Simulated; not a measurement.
**ZrCu (Pm-3m): relaxation of cell and ions in Python**

What cell does ZrCu (Pm-3m) relax to? Aim: a relaxation of cell and ions, for ZrCu (Pm-3m), run from a script.

Computed with the Python package of the program. Level of theory: DFT PBEsol, plane waves, PAW.

### Step 1. The system

It takes space group Pm-3m (No. 221, cubic). The conventional cell has a = 3.253 Å, b = 3.253 Å, c = 3.253 Å, α = 90.00°, β = 90.00°, γ = 90.00°. Zr (site symmetry m-3m) is surrounded by 8 Cu at 2.82 Å. Cu (site symmetry m-3m) is surrounded by 8 Zr at 2.82 Å.

No structure file is read: the coordinates are typed or built in the script.

### Step 2. The script

File vcrelax.py:

```python
'''Relax cell and ions of ZrCu.'''

import itertools
import warnings

import dft
from ase import Atoms
from ase.data import atomic_numbers
from ase.neighborlist import neighbor_list
import matplotlib.pyplot as plt
import numpy as np
import spglib

def edges_and_angles(cell):
    cell = np.asarray(cell)
    a, b, c = np.linalg.norm(cell, axis=1)
    cosines = cell[1] @ cell[2] / (b * c), cell[0] @ cell[2] / (a * c), cell[0] @ cell[1] / (a * b)
    return (a, b, c, *np.degrees(np.arccos(cosines)))


def main() -> None:
    warnings.simplefilter('ignore', dft.DeckWarning)

    zrcu = (
        dft.Lattice.cubic(3.252664)
        .space_group(221)
        .atom('Zr', (0.5, 0.5, 0.5))
        .atom('Cu', (0.0, 0.0, 0.0))
    )

    # only the volume may change
    setup = zrcu.calculation()
    setup = setup.functional('PBEsol')
    setup = setup.basis(12 * dft.Ha)
    setup = setup.accuracy('medium')
    setup = setup.kpoints(7, 7, 7, center='monkhorst-pack')
    setup = setup.occupations('Fermi-Dirac', width=0.1).scf(tolerance=1e-09, extra_bands=12, algorithm='density_mixing')
    setup = setup.relax(force_tolerance=0.001, density_extrapolation='second_order', fix_cell=['shape'], stress_tolerance=0.1).density()
    steps = []


    def collect(event):
        if event['event'] == 'relax_step':
            steps.append(event['data'])


    result = setup.session().plan().execute(on_event=collect)
    rep = result.report
    print('step   energy (eV)     max comp. (eV/A)   P (GPa)  SCF')
    for s in steps:
        print(f'{s["step"]:4d} {s["lagrangian_ev"]:15.5f} {s["allowed_force_max_ev_ang"]:12.4f} {s["pressure_gpa"]:10.3f} {s["n_scf"]:5d}')

    first, last = steps[0], steps[-1]
    symbols = [site.symbol for site in result.lattice.sites]
    print(f'energy gained {first["lagrangian_ev"] - last["lagrangian_ev"]:.4f} eV in {len(steps) - 1} steps')
    for label, vectors in (('before', first['cell_ang']), ('after', result.lattice.cell_ang)):
        print(label, 'a b c (A) {:.4f} {:.4f} {:.4f}  angles {:.2f} {:.2f} {:.2f}'.format(*edges_and_angles(vectors)), f' V = {abs(np.linalg.det(vectors)):.3f} A^3')
    print('final stress xx yy zz (GPa, compression positive):', np.round(np.diag(rep['stress_gpa']), 3) + 0.0)

    fractions = [site.position_frac for site in result.lattice.sites]
    numbers = [atomic_numbers[s] for s in symbols]
    for tolerance in (1e-3, 1e-2, 1e-1):
        print(f'space group at {tolerance} A:', spglib.get_spacegroup((result.lattice.cell_ang, fractions, numbers), symprec=tolerance))

    print('relaxed fractional positions')
    for site in result.lattice.sites:
        print(f'  {site.symbol:2s}', ' '.join(f'{v % 1:8.5f}' for v in np.round(site.position_frac, 5)))

    fig, (top, bottom) = plt.subplots(2, 1, sharex=True, figsize=(4.5, 4))
    top.plot([s['lagrangian_ev'] - last['lagrangian_ev'] for s in steps], 'o-')
    top.set_ylabel('E - E(final) (eV)')
    bottom.semilogy([max(s['allowed_force_max_ev_ang'], 1e-6) for s in steps], 's-')
    bottom.set(xlabel='step', ylabel='largest force (eV/A)')
    fig.tight_layout()
    fig.savefig('relax.png', dpi=100)

    final = Atoms(symbols, positions=last['positions_ang'], cell=result.lattice.cell_ang, pbc=True)
    i, j, d = neighbor_list('ijd', final, 4.5)
    print('neighbours within 1.2 times the shortest distance of each atom (A)')
    for atom in range(len(final)):
        near = [m for m in np.argsort(d) if i[m] == atom]
        shell = [m for m in near if d[m] < 1.2 * d[near[0]]]
        print(f'{symbols[atom]}{atom} ({len(shell)}):', ', '.join(f'{symbols[j[m]]} {d[m]:.3f}' for m in shell))

    print('%-22s %14.5f eV' % ('F = E - TS', rep['free_energy_ev']))
    print('%-22s %14.5f eV' % ('E', rep['internal_energy_ev']))
    print('%-22s %14.5f eV' % ('Harris-Foulkes', rep['harris_foulkes_ev']))
    print('%-22s %14.5f eV' % ('Fermi level', rep['fermi_energy_ev']))

    # valence electrons inside a sphere about each atom
    rho = result.density()
    total = sum(channel.density_e_per_ang3 for channel in rho.channels[:2])
    grid_cell = np.asarray(rho.fft_grid_basis) @ result.lattice.cell_ang
    mesh = np.stack(np.meshgrid(*[np.arange(n) / n for n in rho.dims], indexing='ij'), axis=-1)
    for site in result.lattice.sites:
        offset = mesh - site.position_ang @ np.linalg.inv(grid_cell)
        offset -= offset.round()
        distance = np.min([np.linalg.norm((offset + shift) @ grid_cell, axis=-1) for shift in itertools.product((-1, 0, 1), repeat=3)], axis=0)
        inside = [total[distance < radius].sum() * rho.cell_volume_ang3 / total.size for radius in (0.8, 1.0, 1.2)]
        print(site.symbol, 'electrons within 0.8, 1.0, 1.2 A:', np.round(inside, 2))

    spg_cell = (result.lattice.cell_ang, [s.position_frac for s in result.lattice.sites], [atomic_numbers[s.symbol] for s in result.lattice.sites])
    # the group found depends on the tolerance
    found = spglib.get_symmetry_dataset(spg_cell, symprec=1e-3)
    print(found.international, found.number, 'point group', found.pointgroup)
    for site, letter, group in zip(result.lattice.sites, found.wyckoffs, found.site_symmetry_symbols):
        print(f'  {site.symbol:2s} Wyckoff {letter}  site symmetry {group}')


if __name__ == '__main__':
    main()
```

### Step 3. What the engine is handed

The engine receives this input:

```yaml
crystal:
  lattice:
    bravais: cubic
    a: 3.252664
  space_group: 221
  atoms:
    - { symbol: Zr, position: [0.5, 0.5, 0.5] }
    - { symbol: Cu, position: [0.0, 0.0, 0.0] }
accuracy: medium
basis:
  ecutwfc: 326.536634951856
kpoints:
  mp_grid:
    grid: [7, 7, 7]
    shift: [0.0, 0.0, 0.0]
hamiltonian:
  xc: pbesol
scf:
  algorithm: density_mixing
  n_extra_bands: 12
  convergence:
    dr2_threshold: 1.0e-09
  occupations:
    method: fermi_dirac
    width: 0.1
relax:
  f_tol: 0.001
  density_extrapolation: second_order
  cell:
    stress_tol: 0.1
    fix: [shape]
output:
  write_density: true
```

### Step 4. Launch

Run with:

```
$ python vcrelax.py
```

The log of the run:

```text
step   energy (eV)     max comp. (eV/A)   P (GPa)  SCF
   1    -10717.58070       0.0000     -2.696     7
   2    -10717.61226       0.0000      5.496     7
   3    -10717.60043       0.0000     -0.034     7
   4    -10717.58587       0.0000     -0.694     6
   5    -10717.59008       0.0000     -0.059     6
   6    -10717.58813       0.0000     -0.162     6
   7    -10717.58912       0.0000     -0.010     6
   8    -10717.58795       0.0000     -0.027     6
energy gained 0.0072 eV in 7 steps
before a b c (A) 3.2527 3.2527 3.2527  angles 90.00 90.00 90.00  V = 34.413 A^3
after a b c (A) 3.2295 3.2295 3.2295  angles 90.00 90.00 90.00  V = 33.683 A^3
final stress xx yy zz (GPa, compression positive): [-0.027 -0.027 -0.027]
space group at 0.001 A: Pm-3m (221)
space group at 0.01 A: Pm-3m (221)
space group at 0.1 A: Pm-3m (221)
relaxed fractional positions
  Zr  0.50000  0.50000  0.50000
  Cu  0.00000  0.00000  0.00000
neighbours within 1.2 times the shortest distance of each atom (A)
Zr0 (14): Cu 2.797, Cu 2.797, Cu 2.797, Cu 2.797, Cu 2.797, Cu 2.797, Cu 2.797, Cu 2.797, Zr 3.230, Zr 3.230, Zr 3.230, Zr 3.230, Zr 3.230, Zr 3.230
Cu1 (14): Zr 2.797, Zr 2.797, Zr 2.797, Zr 2.797, Zr 2.797, Zr 2.797, Zr 2.797, Zr 2.797, Cu 3.230, Cu 3.230, Cu 3.230, Cu 3.230, Cu 3.230, Cu 3.230
F = E - TS               -10717.58795 eV
E                        -10717.49786 eV
Harris-Foulkes           -10717.58795 eV
Fermi level                  15.49942 eV
Zr electrons within 0.8, 1.0, 1.2 A: [5.94 8.05 9.17]
Cu electrons within 0.8, 1.0, 1.2 A: [15.75 17.14 18.05]
Pm-3m 221 point group m-3m
  Zr Wyckoff b  site symmetry m-3m
  Cu Wyckoff a  site symmetry m-3m
```

Wall time 3.7 s (1 thread of AMD EPYC 9R45 (Zen 5), shared host); peak memory 0.47 GiB.

### Step 5. What the engine kept of the run

The report of the run holds:

| item | value |
| --- | --- |
| SCF cycles in all | 51 |
| k-points solved | 20 |
| plane waves | 461 |
| bands | 28 |
| valence electrons | 31 |
| free energy (eV) | -10717.58795 |
| Fermi level (eV) | 15.499 |
| pressure (GPa; positive when compressed) | -0.03 |

### Step 6. How the relaxation went

Step by step:

| step | energy from step 1 (eV/cell) | largest force component (eV/Å) | pressure (GPa) | volume (Å³) |
| --- | --- | --- | --- | --- |
| 1 | 0.0000 | 0.0000 | -2.70 | 34.41 |
| 2 | -0.0316 | 0.0000 | 5.50 | 32.79 |
| 3 | -0.0197 | 0.0000 | -0.03 | 33.86 |
| 4 | -0.0052 | 0.0000 | -0.69 | 33.86 |
| 5 | -0.0094 | 0.0000 | -0.06 | 33.72 |
| 6 | -0.0074 | 0.0000 | -0.16 | 33.72 |
| 7 | -0.0084 | 0.0000 | -0.01 | 33.68 |
| 8 | -0.0072 | 0.0000 | -0.03 | 33.68 |

Step 1 is the start. Steps 4, 6, 8 each repeat the geometry before them on a plane-wave basis chosen anew, so the energy can jump there without any move. Step 2 was tried and not accepted. The walk judges its steps with a correction for the finite basis (Pulay term) that this column leaves out, so accepted steps can climb here and lower ones be refused. The cutoff lies under the recommended one, as the log warns, so the cell and pressures carry a basis error.

|  | before | after | change |
| --- | --- | --- | --- |
| a (Å) | 3.253 | 3.230 | -0.7 % |
| b (Å) | 3.253 | 3.230 | -0.7 % |
| c (Å) | 3.253 | 3.230 | -0.7 % |
| volume (Å³/atom) | 17.21 | 16.84 | -2.1 % |
| shortest distance (Å) | 2.817 | 2.797 | -0.7 % |
| space group (0.01 Å) | Pm-3m | Pm-3m | same |

The run keeps the 48 symmetry operations of the start, so it could not have lowered the symmetry.

### Step 7. Results

| quantity | value |
| --- | --- |
| Zr electrons within 0.8, 1.0, 1.2 A (as printed) | [5.94 8.05 9.17] |
| Cu electrons within 0.8, 1.0, 1.2 A (as printed) | [15.75 17.14 18.05] |

What this shows: The run has a cutoff under the recommended one, so its numbers aren't properties of the system. Reading the output:
- The cutoff lies under the one recommended for these potentials.
- Forces vanish by symmetry, so the ions can't move, and the end may be a saddle.
- Under the recommended cutoff a pressure can be off by several GPa, even in sign.
- The mesh is modest for a metal, so energies can be off by several to tens of meV an atom and pressures by half a GPa or more; differences at equal mesh fare better.
- An absolute Fermi energy rests on an arbitrary zero of the periodic potential and has no direct meaning.
- Energies along a relaxation are free energies. Rows at an unchanged volume are solved on a plane-wave basis chosen afresh for that cell, so the energy jumps there and such rows are no steps of the walk.
- The program warned that this SCF threshold is loose for forces or stresses.
- The fields are valence quantities on the plane-wave grid; their values near the nuclei depend on the potentials.
- This cell is a computed structure, which may not be the phase found in nature.
- The script silences the warnings on its input, which a real study should read.
